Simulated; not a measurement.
# Co3W: scans of the energy surface

This session takes Co3W and sets out to relax the cell and disturb the structure and relax it again.

Method: DFT PBEsol, scalar-relativistic, plane waves, PAW.

### Step 1. The structure to begin with

The structure is hexagonal, space group P6_3/mmc (No. 194). Conventional cell: a = 5.120 Å, b = 5.120 Å, c = 4.120 Å, α = 90.00°, β = 90.00°, γ = 120.00°. Co (site symmetry mm2) has 4 W at 2.53 to 2.56 Å and 8 Co at 2.54 to 2.57 Å as nearest neighbours. W (site symmetry -6m2) is surrounded by 12 Co at 2.53 to 2.56 Å.

As a file:

```cif
data_structure
_symmetry_space_group_name_H-M 'P6_3/mmc'
_symmetry_Int_Tables_number 194
_cell_length_a 5.1200
_cell_length_b 5.1200
_cell_length_c 4.1200
_cell_angle_alpha 90.000
_cell_angle_beta 90.000
_cell_angle_gamma 120.000
_cell_volume 93.53
loop_
_atom_site_label
_atom_site_type_symbol
_atom_site_symmetry_multiplicity
_atom_site_Wyckoff_symbol
_atom_site_fract_x
_atom_site_fract_y
_atom_site_fract_z
_atom_site_occupancy
Co1 Co 6 h 0.83300 0.66600 0.25000 1
W1 W 2 c 0.33333 0.66667 0.25000 1
```

Source of the structure: the Crystallography Open Database.

### Step 2. Quick check of gap, pressure and forces

input.yaml reads:

```yaml
crystal:
  lattice:
    - [5.1199999708, 0.0, 0.0]
    - [-2.5599999854, 4.4340500421, 0.0]
    - [0.0, 0.0, 4.12]
  atoms:
    - { symbol: Co, position: [0.833, 0.666, 0.25], spin: 3.0 }
    - { symbol: Co, position: [0.167, 0.833, 0.75], spin: 3.0 }
    - { symbol: Co, position: [0.334, 0.167, 0.25], spin: 3.0 }
    - { symbol: Co, position: [0.167, 0.334, 0.75], spin: 3.0 }
    - { symbol: Co, position: [0.833, 0.167, 0.25], spin: 3.0 }
    - { symbol: Co, position: [0.666, 0.833, 0.75], spin: 3.0 }
    - { symbol: W, position: [0.3333333333, 0.6666666667, 0.25] }
    - { symbol: W, position: [0.6666666667, 0.3333333333, 0.75] }
basis:
  ecutwfc: 420
kpoints:
  mp_grid: { grid: [6, 6, 4] }
hamiltonian:
  xc: pbesol
scf:
  occupations: { method: gaussian, width: 0.1 }
  lower_state_search: "off"
output:
  forces: true
  stress: true
  eigenvalues: true
  populations: true
magnetization:
  spin_polarized: true
```

The run is started by

```console
dft run input.yaml --threads 2 --pin off --max-ram 5120MiB --backend cpu --events-out ev --progress --plain --runs-dir out
```

Log, cut to the lines that bear on the results:

```text
[...]
SCF converged after 15 iterations
Magnetization: 1.7792 μB (65.8896 up, 64.1104 down)
Absolute magnetization: 2.7645 μB (∫|ρ↑−ρ↓|, with the PAW one-centre terms)
Spin contamination: 0.0542 ħ² per cell (⟨S²⟩ above its minimum at these occupations)
[...]
Free energy (F): -51071.920461 eV
[...]
E sigma→0 (E₀):  -51071.908222 eV
Entropy (-TS):   -0.024477 eV (-3.060 meV/atom)
Fermi energy:    20.476909 eV
[...]
--- Forces (eV/Å), atoms counted from 1 ---
  atom   1  Co     0.00000000     0.69887073     0.00000000
  atom   2  Co    -0.60523980     0.34943536     0.00000000
  atom   3  Co    -0.60523980    -0.34943536    -0.00000000
[...]
  atom   7  W      0.00000000    -0.00000000     0.00000000
  atom   8  W      0.00000000     0.00000000    -0.00000000
[...]
--- Stress (GPa, compression-positive) ---
      -11.422385       0.000000       0.000000
        0.000000     -11.422385       0.000000
        0.000000       0.000000     -13.358642
  P = ⅓ Tr σ = -12.0678 GPa (-120.678 kbar)
--- Band table (eV; the first three rows and the last of 42) ---
[...]
--- Löwdin populations: 8 sites ---
  site symbol       q [e]    m [muB]
     0     Co     16.7686     0.3782
     1     Co     16.7686     0.3782
     2     Co     16.7686     0.3782
     3     Co     16.7686     0.3782
     4     Co     16.7686     0.3782
     5     Co     16.7686     0.3782
     6      W     13.9390    -0.2003
     7      W     13.9390    -0.2003
  spilling = 0.011618 (of n_electrons = 130.000000)
```

It took 11 s on 2 threads of Intel Xeon 6975P-C (Granite Rapids), shared host; peak memory 0.63 GiB.

Per atom:

| atom | moment in the atom's sphere (μB) | Löwdin electrons |
| --- | --- | --- |
| Co1 | 0.38 | 16.77 |
| Co2 | 0.38 | 16.77 |
| Co3 | 0.38 | 16.77 |
| Co4 | 0.38 | 16.77 |
| Co5 | 0.38 | 16.77 |
| Co6 | 0.38 | 16.77 |
| W7 | -0.12 | 13.94 |
| W8 | -0.12 | 13.94 |

The Löwdin counts miss 1.51 of the 130 electrons, which the atomic orbitals do not span, so they are no charges.

Read-out: pressure -12.1 GPa, largest force 0.70 eV/Å, gap on this mesh none (metal). Stress or forces are large, so a loose relaxation on a coarse mesh comes first.

### Step 3. Coarse relaxation

input.yaml reads:

```yaml
crystal:
  lattice:
    - [5.1199999708, 0.0, 0.0]
    - [-2.5599999854, 4.4340500421, 0.0]
    - [0.0, 0.0, 4.12]
  atoms:
    - { symbol: Co, position: [0.833, 0.666, 0.25], spin: 0.41 }
    - { symbol: Co, position: [0.167, 0.833, 0.75], spin: 0.41 }
    - { symbol: Co, position: [0.334, 0.167, 0.25], spin: 0.41 }
    - { symbol: Co, position: [0.167, 0.334, 0.75], spin: 0.41 }
    - { symbol: Co, position: [0.833, 0.167, 0.25], spin: 0.41 }
    - { symbol: Co, position: [0.666, 0.833, 0.75], spin: 0.41 }
    - { symbol: W, position: [0.3333333333, 0.6666666667, 0.25], spin: -0.14 }
    - { symbol: W, position: [0.6666666667, 0.3333333333, 0.75], spin: -0.14 }
basis:
  ecutwfc: 420
kpoints:
  mp_grid: { grid: [6, 6, 6] }
hamiltonian:
  xc: pbesol
scf:
  occupations: { method: gaussian, width: 0.1 }
output:
  forces: true
  stress: true
  eigenvalues: true
  populations: true
magnetization:
  spin_polarized: true
relax:
  adjacent_minimum: "off"
  f_tol: 0.05
  max_steps: 80
  cell: { stress_tol: 0.5 }
```

The run is started by

```console
dft run input.yaml --threads 2 --pin off --max-ram 5120MiB --backend cpu --events-out ev --progress --plain --runs-dir out
```

Log:

```text
Warning: RAYON_NUM_THREADS=2 ignored (pool sized by the plan → 2); use --threads N
Engine: dft, x86_64-unknown-linux-gnu
Pseudopotentials: kind: paw
Pseudopotential: Co, paw, valence charge 17, recommended cutoff 420 eV (normal), Co.paw
Pseudopotential: W, paw, valence charge 14, recommended cutoff 420 eV (normal), W.paw
Functional definition: PBEsol
  exchange = pbesol_x
  correlation = pbesol_c
Crystal: 8 atoms, lattice volume = 93.534 Å³
Basis set: ecut = 420 eV, 1843 PW (Γ), exchange–correlation on 72×72×60 points (8 copies of the dense FFT grid, shifted against one another)
Bands: 80, of which v1, the nominal top of the filled ones, is band 65 counted from 1 (64 counted from 0)
Symmetry: 24 space group operations
Space group: P63/mmc (ITA 194), of the structure as read, at distance tolerance 4.5e-5 Å
Magnetic group: BNS 194.263 (UNI 1493), of the structure as read, at distance tolerance 4.5e-5 Å
k-points: 28 of 216
Non-local potential: Co, projectors of the file, l = 0: 3, l = 1: 2, l = 2: 3, l = 3: 1
Non-local potential: W, projectors of the file, l = 0: 3, l = 1: 2, l = 2: 2, l = 3: 1
PAW form: soft (Blöchl's): semilocal exchange-correlation on the pseudo side does not see the compensation charge
PAW frozen core: Co, regenerated for the run's functional, and the local potential with it (the file was generated under x = pbe(κ = 0.804, μ = 0.2195149727645171), c = pbe(β = 0.06672455060314922))
PAW frozen core: W, regenerated for the run's functional, and the local potential with it (the file was generated under x = pbe(κ = 0.804, μ = 0.2195149727645171), c = pbe(β = 0.06672455060314922))
PAW one-centre angular grid: Co, 590 points (default); XC on 64 Gauss nodes
PAW one-centre angular grid: W, 590 points (default); XC on 64 Gauss nodes
Initial density: superposition of atomic densities (chi_scale 0.1, normalization cell)
Starting moments: Σ|m| = 2.74 μB on 8 of 8 sites
Initial wavefunctions: pseudopotential atomic-orbital guess
Functional: x = pbesol(κ = 0.804, μ = 0.12345679012345678), c = pbesol(β = 0.046)
SCF iter   1: F=—  HF=-51070.488660 eV  |F-HF|=—  |Δ(HF+E_count)|=         —  Δρ=6.95e-2 (↑6.89e-2 ↓6.95e-2)  dr2=1.01e1  dr2_m=2.11e-2  M=1.704 μB ∫|m|=2.443 μB  β_m=0.30  ethr=3.10e-3  ⟨swp⟩=5.2  Hψ=13089  notcnv=0  defer=15
Mixer restart at iter 1: flushing history
preconditioner: auto → Kerker (q_TF=auto, 2.882 Å⁻¹)  [metal: Δε(μ)=0.024 eV  Ē_g=5.385 eV  σ=0.100 eV  W_gap=0.13  n_scr=32 (ndim 8)  ℏωp=31.2 eV  f_vac=0.000  D(μ)=6.67/eV (n_scr^D=70)]
spin=Collinear: Kerker preconditioning applied to the charge; magnetization (m = ρ↑ − ρ↓) channel mixes plain (no charge-response kernel on spin).
SCF iter   2: F=—  HF=-51066.680051 eV  |F-HF|=—  |Δ(HF+E_count)|=    3.81e0  Δρ=2.52e-2 (↑2.08e-2 ↓2.52e-2)  dr2=1.97e0  dr2_m=1.64e-2  M=1.765 μB ∫|m|=2.552 μB  β_m=0.34  ethr=3.10e-3  ⟨swp⟩=2.0  Hψ=7257  notcnv=0  defer=336
SCF iter   3: F=—  HF=-51068.616864 eV  |F-HF|=—  |Δ(HF+E_count)|=    1.94e0  Δρ=1.85e-2 (↑1.82e-2 ↓1.85e-2)  dr2=1.66e0  dr2_m=1.02e-2  M=1.762 μB ∫|m|=2.598 μB  β_m=0.67  ethr=1.52e-3  ⟨swp⟩=2.0  Hψ=4942  notcnv=0  defer=336
SCF iter   4: F=—  HF=-51071.920099 eV  |F-HF|=—  |Δ(HF+E_count)|=    3.30e0  Δρ=1.84e-2 (↑1.84e-2 ↓1.51e-2)  dr2=1.17e0  dr2_m=2.81e-3  M=1.795 μB ∫|m|=2.693 μB  β_m=0.83  ethr=1.28e-3  ⟨swp⟩=3.0  Hψ=7550  notcnv=0  defer=336
SCF iter   5: F=—  HF=-51071.848851 eV  |F-HF|=—  |Δ(HF+E_count)|=   7.12e-2  Δρ=1.05e-2 (↑9.72e-3 ↓1.05e-2)  dr2=2.35e-1  dr2_m=1.79e-4  M=1.806 μB ∫|m|=2.727 μB  β_m=0.91  ethr=8.98e-4  ⟨swp⟩=2.5  Hψ=7505  notcnv=0  defer=325
SCF iter   6: F=—  HF=-51071.912984 eV  |F-HF|=—  |Δ(HF+E_count)|=         —  Δρ=5.18e-3 (↑1.71e-3 ↓5.18e-3)  dr2=2.93e-2  dr2_m=3.05e-3  M=1.855 μB ∫|m|=2.840 μB  β_m=0.91  ethr=1.81e-4  ⟨swp⟩=2.0  Hψ=6487  notcnv=0  defer=325
Mixer restart at iter 6: flushing history
SCF iter   7: F=—  HF=-51071.926089 eV  |F-HF|=—  |Δ(HF+E_count)|=   1.31e-2  Δρ=3.93e-3 (↑3.93e-3 ↓2.17e-3)  dr2=1.43e-2  dr2_m=8.08e-4  M=1.873 μB ∫|m|=2.884 μB  β_m=0.77  ethr=2.26e-5  ⟨swp⟩=2.0  Hψ=8635  notcnv=0  defer=325
SCF iter   8: F=—  HF=-51071.919734 eV  |F-HF|=—  |Δ(HF+E_count)|=   6.36e-3  Δρ=1.54e-3 (↑8.88e-4 ↓1.54e-3)  dr2=5.76e-3  dr2_m=9.89e-5  M=1.869 μB ∫|m|=2.879 μB  β_m=0.75  ethr=1.10e-5  ⟨swp⟩=2.0  Hψ=8575  notcnv=0  defer=325
SCF iter   9: F=—  HF=-51071.918921 eV  |F-HF|=—  |Δ(HF+E_count)|=   8.13e-4  Δρ=3.95e-4 (↑2.47e-4 ↓3.95e-4)  dr2=3.79e-5  dr2_m=8.12e-5  M=1.873 μB ∫|m|=2.892 μB  β_m=0.79  ethr=4.43e-6  ⟨swp⟩=1.6  Hψ=5502  notcnv=0  defer=325
SCF iter  10: F=—  HF=-51071.919002 eV  |F-HF|=—  |Δ(HF+E_count)|=   8.15e-5  Δρ=5.18e-4 (↑5.18e-4 ↓1.80e-4)  dr2=3.70e-4  dr2_m=2.55e-5  M=1.875 μB ∫|m|=2.898 μB  β_m=0.79  ethr=2.92e-8  ⟨swp⟩=2.0  Hψ=8141  notcnv=0  defer=325
SCF iter  11: F=—  HF=-51071.919004 eV  |F-HF|=—  |Δ(HF+E_count)|=   2.06e-6  Δρ=2.68e-4 (↑2.68e-4 ↓6.68e-5)  dr2=9.25e-5  dr2_m=9.53e-6  M=1.875 μB ∫|m|=2.899 μB  β_m=0.78  ethr=2.92e-8  ⟨swp⟩=2.0  Hψ=6328  notcnv=0  defer=325
SCF iter  12: F=—  HF=-51071.919003 eV  |F-HF|=—  |Δ(HF+E_count)|=   1.49e-6  Δρ=8.69e-5 (↑8.69e-5 ↓1.31e-5)  dr2=8.04e-6  dr2_m=1.52e-6  M=1.875 μB ∫|m|=2.901 μB  β_m=0.89  ethr=2.92e-8  ⟨swp⟩=2.0  Hψ=6187  notcnv=0  defer=325
SCF iter  13: F=—  HF=-51071.919003 eV  |F-HF|=—  |Δ(HF+E_count)|=   2.30e-7  Δρ=1.47e-5 (↑1.47e-5 ↓5.72e-6)  dr2=2.66e-7  dr2_m=1.83e-8  M=1.876 μB ∫|m|=2.902 μB  β_m=0.94  ethr=6.18e-9  ⟨swp⟩=2.0  Hψ=5860  notcnv=0  defer=325
SCF iter  14: F=—  HF=-51071.919003 eV  |F-HF|=—  |Δ(HF+E_count)|=   1.98e-8  Δρ=4.83e-6 (↑1.28e-6 ↓4.83e-6)  dr2=3.06e-8  dr2_m=3.83e-9  M=1.876 μB ∫|m|=2.902 μB  β_m=0.97  ethr=2.05e-10  ⟨swp⟩=2.0  Hψ=6540  notcnv=0  defer=325
SCF iter  15: F=-51071.919003 eV  HF=-51071.919003 eV  |F-HF|=6.11e-8  |Δ(HF+E_count)|=   1.18e-8  Δρ=4.26e-6 (↑4.13e-6 ↓4.26e-6)  dr2=6.91e-8  dr2_m=9.80e-12  M=1.876 μB ∫|m|=2.903 μB  ethr=2.35e-11  ⟨swp⟩=8.7  Hψ=15146  notcnv=0
SCF 1 converged in 15 iterations: F = -51071.919003 eV  dr2 = 6.91e-8
relax step   1: F+E_penalty+E_count = -51071.91900252 eV  Δ(F+E_penalty+E_count) = +0.000e0 eV  max|allowed force component| = 7.121e-1 eV/Å  Δτ_max = 0.0000 Å  P = -12.007 GPa  Ω = 93.534 Å³  (15 SCF iters, dr2 threshold 1.00e-7 eV, accepted)
[... 18 lines left out ...]
relax step   2: F+E_penalty+E_count = -51072.16062633 eV  Δ(F+E_penalty+E_count) = -2.416e-1 eV  max|allowed force component| = 4.978e-1 eV/Å  Δτ_max = 0.0203 Å  P = -1.220 GPa  Ω = 89.724 Å³  energy of the carried Pulay correction = +3.727e-3 eV  (9 SCF iters, dr2 threshold 8.00e-7 eV, accepted)
[... 17 lines left out ...]
relax step   3: F+E_penalty+E_count = -51072.20232090 eV  Δ(F+E_penalty+E_count) = -4.169e-2 eV  max|allowed force component| = 2.041e-2 eV/Å  Δτ_max = 0.0260 Å  P = +0.869 GPa  Ω = 88.969 Å³  energy of the carried Pulay correction = +4.483e-3 eV  (10 SCF iters, dr2 threshold 8.00e-7 eV, accepted)
[... 13 lines left out ...]
relax step   4: F+E_penalty+E_count = -51072.20309973 eV  Δ(F+E_penalty+E_count) = -7.788e-4 eV  max|allowed force component| = 4.213e-3 eV/Å  Δτ_max = 0.0006 Å  P = +0.031 GPa  Ω = 89.205 Å³  energy of the carried Pulay correction = +4.246e-3 eV  (9 SCF iters, dr2 threshold 8.00e-7 eV, accepted)
[... 14 lines left out ...]
relax step   5: F+E_penalty+E_count = -51072.19986280 eV  Δ(F+E_penalty+E_count) = +3.237e-3 eV  max|allowed force component| = 4.641e-3 eV/Å  Δτ_max = 0.0000 Å  P = -0.025 GPa  Ω = 89.205 Å³  stress off target by 1.08e-1 GPa  SCF on the basis re-selected at this cell (its energy is not comparable with the rows above)  (10 SCF iters)
basis re-selected at this cell: Δ(F+E_penalty+E_count) = +3.237e-3 eV, ΔP = -0.056 GPa vs the last step (what re-selecting the basis moved, of the pressure what is left beyond the Pulay correction that the steps carried, after the strain that the cell walked since its last selection, with what the two solves' SCF thresholds leave and, on support functions, any second-order correction that the steps lacked; it is no measure of the basis error at this ecutwfc). This SCF's stress stands 1.08e-1 GPa from its target on what of the cell is left free (relax.cell.stress_tol is 5.00e-1 GPa) and its largest allowed force component is 4.64e-3 eV/Å (relax.f_tol is 5.00e-2 eV/Å): within both
SCF converged after 10 iterations
Magnetization: 1.6471 μB (65.8236 up, 64.1764 down)
Absolute magnetization: 2.4491 μB (∫|ρ↑−ρ↓|, with the PAW one-centre terms)
Spin contamination: 0.0350 ħ² per cell (⟨S²⟩ above its minimum at these occupations)
Per-site moments (μB) at R_I (Å): [(0.33896837018202836, 1.0101892535489208), (0.338968370182029, 1.010189253548921), (0.33896837018202824, 1.0101892535489208), (0.338968370182028, 1.010189253548921), (0.33896837018202863, 1.0101892535489208), (0.33896837018202913, 1.010189253548921), (-0.10171062142046507, 1.0383924950911787), (-0.10171062142046536, 1.038392495091179)]
Free energy (F): -51072.199863 eV
Harris-Foulkes:  -51072.199863 eV  (|F-HF|=1.16e-9)
Internal energy: -51072.173087 eV  (E = F + TS)
E sigma→0 (E₀):  -51072.186475 eV
Entropy (-TS):   -0.026776 eV (-3.347 meV/atom)
Fermi energy:    21.720052 eV
--- Per-component energies (eV) ---
  E_band       = -1347.229127
  E_kinetic    = 3649.868082
  E_local      = -18210.403520  (includes V_loc(G=0)·N_el)
  E_nonlocal   = 2729.249518
  E_hartree    = 7687.916037
  E_xc         = -1486.548327
  E_vxc        = -1717.217942  (∫ρ·V_xc dr)
  E_paw        = -25764.472076  (= ΣΔE_a)
  E_vpaw       = -3174.552600  (= ΣTr[D̂ρ^β])
  E_aug_tail   = 0.000273  (compensation charges beyond the density's cutoff)
  E_ewald      = -19679.357173
  E_core_change = 1.574100  (= ΣΔE_core)
  E_smearing   = -0.026776  (= −TS)
  E_closure    = 0.000000  (closes the sum)
  Σ components = -51072.199863   (vs F -51072.199863, Δ=0.00e0)
--- Forces (eV/Å), atoms counted from 1 ---
  atom   1  Co     0.00000000     0.00464122    -0.00000000
  atom   2  Co    -0.00401942     0.00232061     0.00000000
  atom   3  Co    -0.00401942    -0.00232061    -0.00000000
  atom   4  Co     0.00000000    -0.00464122     0.00000000
  atom   5  Co     0.00401942    -0.00232061    -0.00000000
  atom   6  Co     0.00401942     0.00232061     0.00000000
  atom   7  W     -0.00000000    -0.00000000     0.00000000
  atom   8  W      0.00000000     0.00000000    -0.00000000
  max |Σ_I F_I| component: 5.29e-17 eV/Å
--- Stress (GPa, compression-positive) ---
       -0.090654       0.000000       0.000000
       -0.000000      -0.090654      -0.000000
        0.000000      -0.000000       0.107716
  P = ⅓ Tr σ = -0.0245 GPa (-0.245 kbar)
--- Band table (eV; the first three rows and the last of 56) ---
  k-point 0 ↑: bands = ["-73.2585", "-73.2225", "-73.2225", "-73.2161", "-73.2017", "-73.2017", "-52.3779", "-52.3731", "-36.7963", "-36.7536", "-36.7367", "-36.7367", "-36.7086", "-36.7086", "-36.7068", "-36.7068", "-36.6981", "-36.6648", "-36.5858", "-36.5858", "-36.5805", "-36.5467", "-36.5262", "-36.5262", "-36.5205", "-36.5205", "-16.6781", "-16.6781", "-16.6258", "-16.6258", "-16.6218", "-16.5716", "12.0894", "15.9934", "16.4972", "16.4972", "16.5192", "16.5192", "16.7901", "16.7901", "16.9972", "17.0918", "17.7740", "19.0927", "19.2683", "19.5581", "19.5581", "19.6604", "19.6604", "19.6730", "19.6730", "19.6887", "19.6887", "19.8396", "20.0962", "20.1276", "20.1276", "20.1467", "20.1467", "20.5560", "20.5560", "20.5667", "21.5926", "21.7138", "21.7600", "21.9591", "22.8324", "22.8324", "23.0265", "23.0265", "23.2161", "23.2161", "23.8867", "23.8867", "25.6643", "25.6643", "26.3413", "26.9591", "27.3684", "27.3684"]
[... 3 lines left out ...]
--- Relaxed structure (4 steps of the walk, 4 accepted, 1 SCFs on fresh bases) ---
  F+E_penalty+E_count = -51072.19986280 eV   max|allowed force component| = 4.641e-3 eV/Å   (the final SCF, on the basis selected at the relaxed cell)
  cell:  # Å, volume = 89.2054 Å³
    - [5.047830744258691, 0.0, -4.3446138755490885e-34]
    - [-2.5239153721293457, 4.371549658532136, -2.6996486242991867e-18]
    - [-1.1653521659715914e-34, -2.50844086704522e-18, 4.042509514569713]
  atoms:
    - { symbol: Co, position: [0.8382840888136313, 0.6765681776272625, 0.25] }
    - { symbol: Co, position: [0.16171591118636874, 0.8382840888136311, 0.75] }
    - { symbol: Co, position: [0.3234318223727376, 0.1617159111863688, 0.25] }
    - { symbol: Co, position: [0.1617159111863688, 0.3234318223727376, 0.75] }
    - { symbol: Co, position: [0.8382840888136314, 0.1617159111863688, 0.25] }
    - { symbol: Co, position: [0.6765681776272624, 0.8382840888136311, 0.75] }
    - { symbol: W, position: [0.3333333333333332, 0.6666666666666666, 0.25] }
    - { symbol: W, position: [0.6666666666666667, 0.33333333333333326, 0.75] }
--- Löwdin populations: 8 sites ---
  site symbol       q [e]    m [muB]
     0     Co     16.7712     0.3413
     1     Co     16.7712     0.3413
     2     Co     16.7712     0.3413
     3     Co     16.7712     0.3413
     4     Co     16.7712     0.3413
     5     Co     16.7712     0.3413
     6      W     13.9429    -0.1640
     7      W     13.9429    -0.1640
  spilling = 0.011440 (of n_electrons = 130.000000)
```

Wall time 68 s (2 threads of Intel Xeon 6975P-C (Granite Rapids), shared host); peak memory 0.68 GiB.

Relaxation path:

```
step  E - E(step 1) (eV/cell)  largest force component (eV/Å)  pressure (GPa)  volume (Å³)
   1                   0.0000                          0.7121          -12.01        93.53
   2                  -0.2416                          0.4978           -1.22        89.72
   3                  -0.2833                          0.0204            0.87        88.97
   4                  -0.2841                          0.0042            0.03        89.21
   5                  -0.2809                          0.0046           -0.02        89.21
```

Step 1 is the start. Step 5 repeats the geometry before it on a plane-wave basis chosen anew for that cell, so its energy need not be comparable with the rows above.

|  | before | after | change |
| --- | --- | --- | --- |
| a (Å) | 5.120 | 5.048 | -1.4 % |
| b (Å) | 5.120 | 5.048 | -1.4 % |
| c (Å) | 4.120 | 4.043 | -1.9 % |
| volume (Å³/atom) | 11.69 | 11.15 | -4.6 % |
| shortest distance (Å) | 2.534 | 2.449 | -3.3 % |
| space group (0.01 Å) | P6_3/mmc | P6_3/mmc | same |

Forces and stress were held to the start's 24 operations: a distortion of lower symmetry was not tested.

By site:

| atom | moment in the atom's sphere (μB) | Löwdin electrons |
| --- | --- | --- |
| Co1 | 0.34 | 16.77 |
| Co2 | 0.34 | 16.77 |
| Co3 | 0.34 | 16.77 |
| Co4 | 0.34 | 16.77 |
| Co5 | 0.34 | 16.77 |
| Co6 | 0.34 | 16.77 |
| W7 | -0.10 | 13.94 |
| W8 | -0.10 | 13.94 |

The Löwdin counts miss 1.49 of the 130 electrons, which the atomic orbitals do not span, so they are no charges.

[end of part 1 of 4]
